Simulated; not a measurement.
# Ir (P6_3/mmc): relaxations under a series of pressures

Aim: relaxations under a series of pressures, for Ir (P6_3/mmc), run from a script.

This is Ir in the hcp structure; at room conditions it is fcc.

Computed with an electronic-structure code through its Python package. Level of theory: DFT PBEsol, plane waves, PAW.

### 1 Starting point

The structure is hexagonal, space group P6_3/mmc (No. 194). The conventional cell has a = 2.751 Å, b = 2.751 Å, c = 4.462 Å, α = 90.00°, β = 90.00°, γ = 120.00°. Around Ir (site symmetry -6m2) lie 12 Ir at 2.74 to 2.75 Å.

The script holds or builds the structure itself.

### 2 The code

compress.py reads:

```python
# -*- coding: utf-8 -*-
import dft as az
import numpy as np
from pymatgen.core import Lattice, Structure
from pymatgen.io.ase import AseAtomsAdaptor

def edges_and_angles(cell):
    cell = np.asarray(cell)
    a, b, c = np.linalg.norm(cell, axis=1)
    cosines = cell[1] @ cell[2] / (b * c), cell[0] @ cell[2] / (a * c), cell[0] @ cell[1] / (a * b)
    return (a, b, c, *np.degrees(np.arccos(cosines)))

pmg_structure = Structure(
    Lattice([[2.75138, 0.0, 0.0], [-1.37569, 2.38276, 0.0], [0.0, 0.0, 4.46229]]),
    ["Ir", "Ir"],
    [
        [2 / 3, 1 / 3, 0.75],
        [1 / 3, 2 / 3, 0.25],
    ],
)
xtal = az.Crystal.from_ase(AseAtomsAdaptor.get_atoms(pmg_structure))

calculation = xtal.calculation()
calculation = calculation.functional(az.Functional.PBESOL)
calculation = calculation.kpoints(length=32).occupations("fermi_dirac", width=50 * az.meV)
calculation = calculation.pseudopotentials("paw")

rows = []
for pressure in [-2, 0, 2, 5, 10]:
    result = calculation.relax(cell=True, pressure=pressure, force_tolerance=0.05).run(threads=1)
    cell = result.lattice.cell_ang
    n_atoms = len(result.lattice.sites)
    volume = abs(np.linalg.det(cell)) / n_atoms
    enthalpy = result.report["free_energy_ev"] / n_atoms + pressure * volume / 160.21766
    rows.append((pressure, volume, enthalpy, *edges_and_angles(cell)))
    print(f"{pressure} GPa done: {volume:.4f} A^3/atom")

print(" P (GPa)  V (A^3/atom)  H (eV/atom)     a       b       c")
for row in rows:
    print("{:8.1f} {:12.4f} {:14.5f} {:7.4f} {:7.4f} {:7.4f}".format(*row[:6]))
p, v = np.array([row[0] for row in rows], float), np.array([row[1] for row in rows])
print("mean bulk modulus between rows (GPa):", np.round(-np.diff(p) / np.diff(np.log(v)), 1))
```

### 3 The run

Run with:

```
$ python compress.py
```

Output:

```text
DeckWarning: basis.ecutwfc = 420 eV, auto-derived from the records' recommended cutoffs: set by Ir (normal level)
-2 GPa done: 14.1934 A^3/atom
0 GPa done: 14.1184 A^3/atom
2 GPa done: 14.0457 A^3/atom
5 GPa done: 13.9408 A^3/atom
10 GPa done: 13.7756 A^3/atom
 P (GPa)  V (A^3/atom)  H (eV/atom)     a       b       c
    -2.0      14.1934   -11799.13200  2.7219  2.7219  4.4242
     0.0      14.1184   -11798.95530  2.7170  2.7170  4.4168
     2.0      14.0457   -11798.77951  2.7122  2.7122  4.4096
     5.0      13.9408   -11798.51750  2.7053  2.7053  4.3991
    10.0      13.7756   -11798.08505  2.6942  2.6942  4.3828
mean bulk modulus between rows (GPa): [377.6 387.6 400.  419.4]
```

(Warnings from the package without file and line.)

Wall time 76 s (1 thread of Arm Neoverse V2, shared host); peak memory 0.47 GiB.

### 4 Run by run

One row for each of the 5 runs:

| run | pressure asked (GPa) | energy from run 2 (meV/atom) | final volume (Å³/atom) | pressure (GPa) | SCF cycles in all | CPU time (s) |
| --- | --- | --- | --- | --- | --- | --- |
| 1 | -2 | 0.47 | 14.19 | -2.00 | 48 | 15 |
| 2 | 0 | 0.00 | 14.12 | 0.00 | 49 | 15 |
| 3 | 2 | 0.45 | 14.05 | 2.00 | 50 | 15 |
| 4 | 5 | 2.74 | 13.94 | 5.00 | 49 | 15 |
| 5 | 10 | 10.44 | 13.78 | 10.00 | 49 | 15 |

Energies are free energies F = E - TS of the smeared occupations. 

### 5 Path of the relaxation of run 1

The steps of the relaxation:

| step | energy from step 1 (eV/cell) | largest force component (eV/Å) | pressure (GPa) | volume (Å³) |
| --- | --- | --- | --- | --- |
| 1 | 0.0000 | 0.0000 | -12.38 | 29.25 |
| 2 | 0.0814 | 0.0000 | 26.02 | 26.62 |
| 3 | -0.0384 | 0.0000 | -3.39 | 28.49 |
| 4 | -0.0404 | 0.0000 | -1.91 | 28.38 |
| 5 | -0.0403 | 0.0000 | -2.00 | 28.38 |
| 6 | -0.0399 | 0.0000 | -1.97 | 28.38 |
| 7 | -0.0398 | 0.0000 | -2.00 | 28.39 |
| 8 | -0.0398 | 0.0000 | -2.00 | 28.39 |

Step 1 is the start. Steps 6, 8 each repeat the geometry before them on a plane-wave basis chosen anew, so the energy can jump there without any move. Step 2 was tried and not accepted.

«Before» is this run's own start.

|  | before | after | change |
| --- | --- | --- | --- |
| a (Å) | 2.751 | 2.722 | -1.1 % |
| b (Å) | 2.751 | 2.722 | -1.1 % |
| c (Å) | 4.462 | 4.424 | -0.9 % |
| volume (Å³/atom) | 14.63 | 14.19 | -3.0 % |
| shortest distance (Å) | 2.739 | 2.713 | -0.9 % |
| space group (0.01 Å) | P6_3/mmc | P6_3/mmc | same |

Forces and stress were held to the start's 24 operations: a distortion of lower symmetry was not tested.

Under a set pressure the enthalpy E + pV is minimised, so E itself may rise.

### 6 How the relaxation of run 5 went

The steps of the relaxation:

```
step  energy from step 1 (eV/cell)  largest force component (eV/Å)  pressure (GPa)  volume (Å³)
   1                        0.0000                          0.0000          -12.38        29.25
   2                        0.4292                          0.0000           56.52        25.25
   3                       -0.0339                          0.0000            5.88        27.82
   4                       -0.0205                          0.0000           10.05        27.54
   5                       -0.0207                          0.0000           10.00        27.55
   6                       -0.0197                          0.0000           10.06        27.55
   7                       -0.0199                          0.0000           10.00        27.55
   8                       -0.0199                          0.0000           10.00        27.55
```

Step 1 is the start. Steps 6, 8 each repeat the geometry before them on a plane-wave basis chosen anew, so the energy can jump there without any move. Step 2 was tried and not accepted.

«Before» is this run's own start.

|  | before | after | change |
| --- | --- | --- | --- |
| a (Å) | 2.751 | 2.694 | -2.1 % |
| b (Å) | 2.751 | 2.694 | -2.1 % |
| c (Å) | 4.462 | 4.383 | -1.8 % |
| volume (Å³/atom) | 14.63 | 13.78 | -5.8 % |
| shortest distance (Å) | 2.739 | 2.687 | -1.9 % |
| space group (0.01 Å) | P6_3/mmc | P6_3/mmc | same |

The run keeps the 24 symmetry operations of the start, so it could not have lowered the symmetry.

Under a set pressure the enthalpy E + pV is minimised, so E itself may rise.

### 7 Outcome

```
                                   quantity               value
bulk modulus between neighbouring pressures  377.6 to 419.4 GPa
                              runs compared                   5
                            range of energy      10.44 meV/atom
```

What this shows: The crystal stiffens as it is compressed. The volume falls from 14.19 Å³ an atom at -2 GPa to 13.78 at 10 GPa, by 2.9 %. Between -2 and 0 GPa, -V dP/dV is about 378 GPa, a mean over that step. In run 1, the volume shrank by 3.0 % over 4 moves under the -2 GPa asked, and the space group stayed P6_3/mmc. In run 5, over 4 moves the cell shrank by 5.8 % in volume under the 10 GPa asked, and the space group stayed P6_3/mmc. What to keep in mind:
- Spin is left out of this run.
- At a fixed pressure a relaxation lowers the enthalpy F + PV, while F alone can rise.
- The mesh is modest for a metal, so energies can be off by several to tens of meV an atom and pressures by half a GPa or more; differences at equal mesh fare better.
- Spin-orbit coupling, which matters for elements this heavy, is left out.
- This isn't the structure that Ir takes at ambient conditions.
- Symmetry holds the cell in this phase, so another phase that may be stable under pressure is not reached. Whether this is the phase that is stable at ambient conditions was not tested.
